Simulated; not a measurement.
# Fe2Si (P-3m1): how the settings move a calculation, part 2 of 2

How sensitive is a calculation of Fe2Si (P-3m1) to its settings? A reference run comes first, then two runs with altered input.

Reference level DFT PBE, scalar-relativistic, plane waves, PAW. Earlier steps stand in the parts before.

## (4) Changed: xc revpbe, lower_state_search left out

File input.yaml:

```yaml
crystal:
  lattice:
    - [4.069874011748, 1.249011065566e-32, -1.317316752079e-18]
    - [-2.034937005874, 3.524614284376, 6.586583760397e-19]
    - [-1.653148869134e-18, 9.246389715998e-33, 5.040427346273]
  atoms:
    - { symbol: Fe, position: [2.573537968639e-35, 1.267271976968e-34, 7.960055787221e-19], spin: 2.5 }
    - { symbol: Fe, position: [2.407412430484e-35, 4.325875771002e-35, 0.5], spin: 2.5 }
    - { symbol: Fe, position: [0.3333333333333, 0.6666666666667, 0.8173078669886], spin: 2.5 }
    - { symbol: Fe, position: [0.6666666666667, 0.3333333333333, 0.1826921330114], spin: 2.5 }
    - { symbol: Si, position: [0.3333333333333, 0.6666666666667, 0.310812201185] }
    - { symbol: Si, position: [0.6666666666667, 0.3333333333333, 0.689187798815] }
basis:
  ecutwfc: 420
  ecutrho_ratio: 4
kpoints:
  mp_grid: { grid: [6, 6, 6] }
hamiltonian:
  xc: revpbe
scf:
  occupations: { method: gaussian, width: 0.05 }
output:
  forces: true
  stress: true
magnetization:
  spin_polarized: true
```

Started as:

```sh
$ dft run input.yaml --threads 4 --pin off --max-ram 8192MiB --backend cpu --events-out ev --progress --plain --runs-dir out
```

Standard output:

```text
Warning: RAYON_NUM_THREADS=4 ignored (pool sized by the plan → 4); use --threads N
Engine: dft, aarch64-unknown-linux-gnu
Pseudopotentials: kind: paw
Pseudopotential: Fe, paw, valence charge 16, recommended cutoff 420 eV (normal), Fe.paw
Pseudopotential: Si, paw, valence charge 4, recommended cutoff 420 eV (normal), Si.paw
Functional definition: revPBE
  parameter kappa = 1.245
  parameter beta = 0.06672455060314922
  exchange = pbe_x(kappa = kappa, mu = beta*pi^2/3)
  correlation = pbe_c(beta = beta)
Crystal: 6 atoms, lattice volume = 72.304 Å³
Basis set: ecut = 420 eV, 1397 PW (Γ), exchange–correlation on 60×60×72 points (8 copies of the dense FFT grid, shifted against one another)
Bands: 50, of which v1, the nominal top of the filled ones, is band 36 counted from 1 (35 counted from 0)
Symmetry: 12 space group operations
Space group: P-3m1 (ITA 164), of the structure as read, at distance tolerance 4.2e-5 Å
Magnetic group: BNS 164.85 (UNI 1315), of the structure as read, at distance tolerance 4.2e-5 Å
k-points: 34 of 216
Non-local potential: Fe, projectors of the file, l = 0: 3, l = 1: 2, l = 2: 3, l = 3: 1
Non-local potential: Si, projectors of the file, l = 0: 2, l = 1: 2, l = 2: 2
PAW form: soft (Blöchl's): semilocal exchange-correlation on the pseudo side does not see the compensation charge
PAW frozen core: Fe, regenerated for the run's functional, and the local potential with it (the file was generated under x = pbe(κ = 0.804, μ = 0.2195149727645171), c = pbe(β = 0.06672455060314922))
PAW frozen core: Si, regenerated for the run's functional, and the local potential with it (the file was generated under x = pbe(κ = 0.804, μ = 0.2195149727645171), c = pbe(β = 0.06672455060314922))
PAW one-centre angular grid: Fe, 590 points (default); XC on 64 Gauss nodes
PAW one-centre angular grid: Si, 110 points (default); XC on 64 Gauss nodes
Initial density: superposition of atomic densities (chi_scale 0.1, normalization cell)
Starting moments: Σ|m| = 10 μB on 4 of 6 sites
Initial wavefunctions: pseudopotential atomic-orbital guess
Functional: x = revpbe(κ = 1.245, μ = 0.2195149727645171), c = pbe(β = 0.06672455060314922)
SCF iter   1: F=—  HF=-19211.513485 eV  |F-HF|=—  |Δ(HF+E_count)|=         —  Δρ=9.93e-2 (↑9.93e-2 ↓5.79e-2)  dr2=3.53e0  dr2_m=3.15e0  M=6.695 μB ∫|m|=7.372 μB  β_m=0.30  ethr=3.10e-3  ⟨swp⟩=5.9  Hψ=12005  notcnv=0  defer=3
Mixer restart at iter 1: flushing history
preconditioner: auto → Kerker (q_TF=auto, 2.726 Å⁻¹)  [metal: Δε(μ)=0.010 eV  Ē_g=7.009 eV  σ=0.050 eV  W_gap=0.11  n_scr=22 (ndim 8)  ℏωp=27.6 eV  f_vac=0.000  D(μ)=5.64/eV (n_scr^D=60)]
spin=Collinear: Kerker preconditioning applied to the charge; magnetization (m = ρ↑ − ρ↓) channel mixes plain (no charge-response kernel on spin).
SCF iter   2: F=—  HF=-19210.224836 eV  |F-HF|=—  |Δ(HF+E_count)|=    1.29e0  Δρ=3.36e-2 (↑2.90e-2 ↓3.36e-2)  dr2=5.10e-1  dr2_m=5.30e-1  M=7.474 μB ∫|m|=8.209 μB  β_m=0.37  ethr=3.10e-3  ⟨swp⟩=2.4  Hψ=5353  notcnv=0  defer=358
SCF iter   3: F=—  HF=-19211.830973 eV  |F-HF|=—  |Δ(HF+E_count)|=    1.61e0  Δρ=2.65e-2 (↑1.98e-2 ↓2.65e-2)  dr2=4.28e-1  dr2_m=2.96e-1  M=7.220 μB ∫|m|=8.048 μB  β_m=0.68  ethr=7.08e-4  ⟨swp⟩=2.5  Hψ=4762  notcnv=0  defer=358
SCF iter   4: F=—  HF=-19213.241422 eV  |F-HF|=—  |Δ(HF+E_count)|=    1.41e0  Δρ=2.05e-2 (↑1.66e-2 ↓2.05e-2)  dr2=1.87e-1  dr2_m=2.04e-1  M=6.577 μB ∫|m|=7.527 μB  β_m=0.84  ethr=5.95e-4  ⟨swp⟩=3.1  Hψ=6064  notcnv=0  defer=364
SCF iter   5: F=—  HF=-19213.558041 eV  |F-HF|=—  |Δ(HF+E_count)|=         —  Δρ=5.23e-2 (↑5.23e-2 ↓3.84e-2)  dr2=1.39e-1  dr2_m=1.30e0  M=5.248 μB ∫|m|=6.168 μB  β_m=1.00  ethr=2.59e-4  ⟨swp⟩=3.0  Hψ=7102  notcnv=0  defer=363
Mixer restart at iter 5: flushing history
SCF iter   6: F=—  HF=-19213.388976 eV  |F-HF|=—  |Δ(HF+E_count)|=   1.69e-1  Δρ=1.59e-2 (↑1.59e-2 ↓1.40e-2)  dr2=4.61e-1  dr2_m=5.30e-3  M=5.264 μB ∫|m|=6.105 μB  β_m=0.84  ethr=6.94e-5  ⟨swp⟩=3.2  Hψ=7236  notcnv=0  defer=378
SCF iter   7: F=—  HF=-19213.457400 eV  |F-HF|=—  |Δ(HF+E_count)|=   6.84e-2  Δρ=2.86e-2 (↑2.86e-2 ↓1.86e-2)  dr2=1.11e0  dr2_m=2.19e-2  M=5.177 μB ∫|m|=5.961 μB  β_m=0.59  ethr=6.94e-5  ⟨swp⟩=3.7  Hψ=8566  notcnv=0  defer=381  recentre
SCF iter   8: F=—  HF=-19213.295997 eV  |F-HF|=—  |Δ(HF+E_count)|=   1.61e-1  Δρ=3.02e-3 (↑2.10e-3 ↓3.02e-3)  dr2=1.81e-3  dr2_m=3.85e-3  M=5.206 μB ∫|m|=6.013 μB  β_m=0.79  ethr=6.94e-5  ⟨swp⟩=3.0  Hψ=7251  notcnv=0  defer=388
SCF iter   9: F=—  HF=-19213.295552 eV  |F-HF|=—  |Δ(HF+E_count)|=   4.45e-4  Δρ=1.17e-3 (↑1.17e-3 ↓8.31e-4)  dr2=7.60e-4  dr2_m=4.40e-4  M=5.169 μB ∫|m|=5.946 μB  β_m=0.77  ethr=2.51e-6  ⟨swp⟩=2.0  Hψ=5742  notcnv=0  defer=383
SCF iter  10: F=—  HF=-19213.295270 eV  |F-HF|=—  |Δ(HF+E_count)|=   2.83e-4  Δρ=1.32e-3 (↑1.32e-3 ↓5.17e-4)  dr2=8.86e-4  dr2_m=3.50e-4  M=5.168 μB ∫|m|=5.940 μB  β_m=0.88  ethr=1.06e-6  ⟨swp⟩=2.0  Hψ=6221  notcnv=0  defer=381
SCF iter  11: F=—  HF=-19213.295370 eV  |F-HF|=—  |Δ(HF+E_count)|=   1.00e-4  Δρ=5.83e-4 (↑5.83e-4 ↓4.46e-4)  dr2=3.78e-4  dr2_m=4.63e-5  M=5.168 μB ∫|m|=5.943 μB  β_m=0.83  ethr=1.06e-6  ⟨swp⟩=2.0  Hψ=5618  notcnv=0  defer=381
SCF iter  12: F=—  HF=-19213.295352 eV  |F-HF|=—  |Δ(HF+E_count)|=   1.72e-5  Δρ=3.32e-4 (↑2.01e-4 ↓3.32e-4)  dr2=7.25e-5  dr2_m=2.80e-5  M=5.168 μB ∫|m|=5.944 μB  β_m=0.84  ethr=5.25e-7  ⟨swp⟩=2.2  Hψ=4563  notcnv=0  defer=381
SCF iter  13: F=—  HF=-19213.295335 eV  |F-HF|=—  |Δ(HF+E_count)|=   1.76e-5  Δρ=2.83e-4 (↑2.83e-4 ↓1.14e-4)  dr2=5.18e-5  dr2_m=1.39e-5  M=5.167 μB ∫|m|=5.943 μB  β_m=0.65  ethr=1.01e-7  ⟨swp⟩=2.0  Hψ=5318  notcnv=0  defer=381
SCF iter  14: F=—  HF=-19213.295327 eV  |F-HF|=—  |Δ(HF+E_count)|=   7.48e-6  Δρ=8.34e-5 (↑8.34e-5 ↓2.51e-5)  dr2=6.56e-6  dr2_m=6.59e-7  M=5.167 μB ∫|m|=5.942 μB  β_m=0.83  ethr=7.19e-8  ⟨swp⟩=2.0  Hψ=4194  notcnv=0  defer=381
SCF iter  15: F=—  HF=-19213.295328 eV  |F-HF|=—  |Δ(HF+E_count)|=   6.76e-7  Δρ=3.49e-5 (↑3.49e-5 ↓2.46e-5)  dr2=1.07e-7  dr2_m=5.73e-7  M=5.167 μB ∫|m|=5.942 μB  β_m=0.88  ethr=9.12e-9  ⟨swp⟩=2.1  Hψ=4333  notcnv=0  defer=381
SCF iter  16: F=—  HF=-19213.295328 eV  |F-HF|=—  |Δ(HF+E_count)|=   2.82e-8  Δρ=1.19e-5 (↑6.30e-6 ↓1.19e-5)  dr2=9.03e-8  dr2_m=3.21e-8  M=5.167 μB ∫|m|=5.941 μB  β_m=0.94  ethr=1.49e-10  ⟨swp⟩=2.0  Hψ=5424  notcnv=0  defer=381
SCF iter  17: F=-19213.295328 eV  HF=-19213.295328 eV  |F-HF|=8.67e-8  |Δ(HF+E_count)|=   2.26e-8  Δρ=6.14e-6 (↑4.17e-6 ↓6.14e-6)  dr2=8.92e-8  dr2_m=9.82e-10  M=5.167 μB ∫|m|=5.941 μB  ethr=1.25e-10  ⟨swp⟩=2.0  Hψ=10167  notcnv=0
SCF 1 converged in 17 iterations: F = -19213.295328 eV  dr2 = 8.92e-8
SCF converged after 17 iterations
Magnetization: 5.1665 μB (38.5833 up, 33.4167 down)
Absolute magnetization: 5.9420 μB (∫|ρ↑−ρ↓|, with the PAW one-centre terms)
Spin contamination: 0.1380 ħ² per cell (⟨S²⟩ above its minimum at these occupations)
Per-site moments (μB) at R_I (Å): [(2.740928332298571, 1.0395881401688063), (0.7682372447804747, 1.0395881401688063), (0.9905415145763399, 1.00520783960497), (0.9905415145763392, 1.00520783960497), (-0.06690749414698038, 1.00520783960497), (-0.06690749414698008, 1.00520783960497)]
Free energy (F): -19213.295328 eV
Harris-Foulkes:  -19213.295328 eV  (|F-HF|=8.67e-8)
Internal energy: -19213.290942 eV  (E = F + TS)
E sigma→0 (E₀):  -19213.293135 eV
Entropy (-TS):   -0.004386 eV (-0.731 meV/atom)
Fermi energy:    16.073615 eV
--- Per-component energies (eV) ---
  E_band       = -930.289232
  E_kinetic    = 1490.456568
  E_local      = -10205.946869  (includes V_loc(G=0)·N_el)
  E_nonlocal   = 915.552623
  E_hartree    = 4385.007948
  E_xc         = -584.190492
  E_vxc        = -703.079454  (∫ρ·V_xc dr)
  E_paw        = -6507.184546  (= ΣΔE_a)
  E_vpaw       = -1197.291412  (= ΣTr[D̂ρ^β])
  E_aug_tail   = 0.003355  (compensation charges beyond the density's cutoff)
  E_ewald      = -8706.814335
  E_core_change = -0.175195  (= ΣΔE_core)
  E_smearing   = -0.004386  (= −TS)
  E_closure    = 0.000000  (closes the sum)
  Σ components = -19213.295328   (vs F -19213.295328, Δ=0.00e0)
--- Forces (eV/Å), atoms counted from 1 ---
  atom   1  Fe     0.00000000     0.00000000     0.00000000
  atom   2  Fe    -0.00000000    -0.00000000     0.00000000
  atom   3  Fe    -0.00000000     0.00000000    -0.01527981
  atom   4  Fe     0.00000000    -0.00000000     0.01527981
  atom   5  Si     0.00000000    -0.00000000     0.01731985
  atom   6  Si    -0.00000000     0.00000000    -0.01731985
  max |Σ_I F_I| component: 6.94e-18 eV/Å
--- Stress (GPa, compression-positive) ---
      -16.244899      -0.000000       0.000000
       -0.000000     -16.244899      -0.000000
       -0.000000      -0.000000     -16.351965
  P = ⅓ Tr σ = -16.2806 GPa (-162.806 kbar)
```

Wall time 9.1 s (4 threads of Arm Neoverse V1, shared host); peak memory 0.57 GiB.

Total energies don't compare across a change of functional; the pressure goes from -19.3 to -16.3 GPa and the absolute moment goes from 5.87 to 5.94 μB. The search for lower states changed too.

## (5) All runs together

What follows sums up all 2 parts.

| run | ending | energy change | pressure (GPa) | gap (eV) | abs. moment (μB) | force (eV/Å) | cycles | time |
| --- | --- | --- | --- | --- | --- | --- | --- | --- |
| reference | converged | - | -19.3 | 0.00 | 5.87 | 0.01 | - | 44 s |
| 1: xc pbesol, lower_state_search left out | converged | not comparable | -26.1 | 0.00 | 5.80 | 0.04 | 16 | 9 s |
| 2: xc revpbe, lower_state_search left out | converged | not comparable | -16.3 | 0.00 | 5.94 | 0.02 | 17 | 9.1 s |

Times don't compare one to one where runs were asked for different outputs or read a saved state (see the inputs); cycles may leave out searches for a lower state.

The pressure spans -26.1 to -16.3 GPa over the reference and the converged variants. The structure is not at rest: the sound run finds -19 GPa, so these are no properties of the relaxed crystal. 
